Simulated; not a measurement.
# Ionisation of Os: one atom, several choices of relativity

Aim: the ionisation energy of Os ([Xe] 4f14 5d6 6s2) to Os⁺ ([Xe] 4f14 5d6 6s1) for each choice of relativity, and which comes nearest the tabulated value.

Program: a radial shooting solver on a logarithmic mesh, Libxc functionals. Level of theory: Kohn-Sham, PBE, spin-unpolarised, spherical densities. These are calculated values, not measurements, unless marked.

## Step 1: What is computed

* element: osmium (Z = 76)
* charge: 0
* electrons: 76
* configuration: [Xe] 4f14 5d6 6s2
* ion: Os⁺, [Xe] 4f14 5d6 6s1
* choices: non-relativistic; scalar-relativistic; Dirac, 2j+1 shares; Dirac, low j first; scalar-relativistic, finite nucleus; Dirac, 2j+1 shares, finite nucleus; Dirac, c × 0.75; Dirac, c × 0.85; Dirac, c × 2

## Step 2: non-relativistic: Os

Input:

```text
Z 76
configuration [Xe] 4f14 5d6 6s2
relativity non-relativistic
functional pbe,pbe
spin unpolarised
nucleus point
```

## Step 3: non-relativistic: Os⁺

Input:

```text
Z 76
configuration [Xe] 4f14 5d6 6s1
relativity non-relativistic
functional pbe,pbe
spin unpolarised
nucleus point
```

## Step 4: scalar-relativistic: Os

Input:

```text
Z 76
configuration [Xe] 4f14 5d6 6s2
relativity scalar-relativistic
functional pbe,pbe
spin unpolarised
nucleus point
c 137.035999084
```

## Step 5: scalar-relativistic: Os⁺

Input:

```text
Z 76
configuration [Xe] 4f14 5d6 6s1
relativity scalar-relativistic
functional pbe,pbe
spin unpolarised
nucleus point
c 137.035999084
```

## Step 6: Dirac, 2j+1 shares: Os

Input:

```text
Z 76
configuration [Xe] 4f14 5d6 6s2
relativity Dirac
functional pbe,pbe
spin unpolarised
j_filling average
nucleus point
c 137.035999084
```

## Step 7: Dirac, 2j+1 shares: Os⁺

Changes since step 6:

```diff
@@ -1,3 +1,3 @@
 Z 76
-configuration [Xe] 4f14 5d6 6s2
+configuration [Xe] 4f14 5d6 6s1
 relativity Dirac
```

## Step 8: Dirac, low j first: Os

Input:

```text
Z 76
configuration [Xe] 4f14 5d6 6s2
relativity Dirac
functional pbe,pbe
spin unpolarised
j_filling energy
nucleus point
c 137.035999084
```

## Step 9: Dirac, low j first: Os⁺

Changes since step 8:

```diff
@@ -1,3 +1,3 @@
 Z 76
-configuration [Xe] 4f14 5d6 6s2
+configuration [Xe] 4f14 5d6 6s1
 relativity Dirac
```

## Step 10: scalar-relativistic, finite nucleus: Os

Input:

```text
Z 76
configuration [Xe] 4f14 5d6 6s2
relativity scalar-relativistic
functional pbe,pbe
spin unpolarised
nucleus finite rms 5.4126 fm
c 137.035999084
```

## Step 11: scalar-relativistic, finite nucleus: Os⁺

Input:

```text
Z 76
configuration [Xe] 4f14 5d6 6s1
relativity scalar-relativistic
functional pbe,pbe
spin unpolarised
nucleus finite rms 5.4126 fm
c 137.035999084
```

## Step 12: Dirac, 2j+1 shares, finite nucleus: Os

Input:

```text
Z 76
configuration [Xe] 4f14 5d6 6s2
relativity Dirac
functional pbe,pbe
spin unpolarised
j_filling average
nucleus finite rms 5.4126 fm
c 137.035999084
```

## Step 13: Dirac, 2j+1 shares, finite nucleus: Os⁺

Changes since step 12:

```diff
@@ -1,3 +1,3 @@
 Z 76
-configuration [Xe] 4f14 5d6 6s2
+configuration [Xe] 4f14 5d6 6s1
 relativity Dirac
```

## Step 14: Dirac, c × 0.75: Os

Input:

```text
Z 76
configuration [Xe] 4f14 5d6 6s2
relativity Dirac
functional pbe,pbe
spin unpolarised
j_filling average
nucleus point
c 102.777
```

## Step 15: Dirac, c × 0.75: Os⁺

Input:

```text
Z 76
configuration [Xe] 4f14 5d6 6s1
relativity Dirac
functional pbe,pbe
spin unpolarised
j_filling average
nucleus point
c 102.777
```

## Step 16: Dirac, c × 0.85: Os

Input:

```text
Z 76
configuration [Xe] 4f14 5d6 6s2
relativity Dirac
functional pbe,pbe
spin unpolarised
j_filling average
nucleus point
c 116.4806
```

## Step 17: Dirac, c × 0.85: Os⁺

Changes since step 16:

```diff
@@ -1,3 +1,3 @@
 Z 76
-configuration [Xe] 4f14 5d6 6s2
+configuration [Xe] 4f14 5d6 6s1
 relativity Dirac
```

## Step 18: Dirac, c × 2: Os

Input:

```text
Z 76
configuration [Xe] 4f14 5d6 6s2
relativity Dirac
functional pbe,pbe
spin unpolarised
j_filling average
nucleus point
c 274.072
```

## Step 19: Dirac, c × 2: Os⁺

Input:

```text
Z 76
configuration [Xe] 4f14 5d6 6s1
relativity Dirac
functional pbe,pbe
spin unpolarised
j_filling average
nucleus point
c 274.072
```

Before running it: what results should come out? Wanted: for each run, relativity; E(Os); Δ-SCF; −ε(HOMO); <r> HOMO; error.

The runs gave:

```tsv
relativity	E(Os) (hartree)	Δ-SCF (eV)	−ε(HOMO) (eV)	<r> HOMO (bohr)	error (eV)
non-relativistic	-16294.2605	8.078	4.987	3.350	-0.36
scalar-relativistic	-17253.8536	9.577	6.147	2.980	+1.14
Dirac, 2j+1 shares	-17281.7723	9.585	5.854	1.854	+1.15
Dirac, low j first	-17281.8335	9.514	5.672	1.865	+1.08
scalar-relativistic, finite nucleus	-17250.7248	9.573	6.144	2.981	+1.13
Dirac, 2j+1 shares, finite nucleus	-17278.6117	9.581	5.857	1.854	+1.14
Dirac, c × 0.75	-18374.3870	11.707	4.306	1.967	+3.27
Dirac, c × 0.85	-17770.8216	10.475	5.082	1.905	+2.04
Dirac, c × 2	-16511.8951	8.377	5.209	3.264	-0.06
```

In words: The NIST Atomic Spectra Database lists 8.438 eV (measured). Nearest is non-relativistic (-0.36 eV off), farthest Dirac, 2j+1 shares (+1.15 eV). A non-relativistic run comes nearest only by cancelling errors. Runs with a scaled speed of light are not ranked. The ionisation energies span 3.63 eV, the total energies of Os 56603 eV (scaled speeds of light included): most of the change in the total cancels in the difference. From the non-relativistic level to Dirac, 2j+1 shares, finite nucleus the 1s level goes from -67404 to -73735 eV and the ionisation energy moves by +1.50 eV. Levels marked c × scale the speed of light and are no model of nature. Spin polarisation and multiplet splitting of open shells are left out at every level. The highest level changes shell from one choice to another, so −ε(HOMO) and Δ-SCF need not concern the same electron.

**Sources of the measured values.**

NIST Atomic Spectra Database reports: ionisation energy of Os 8.43823 eV.

Cost: 18 timed runs behind this needed 0.13 to 0.26 s of wall time each (median 0.21 s), on one thread (processor not recorded).
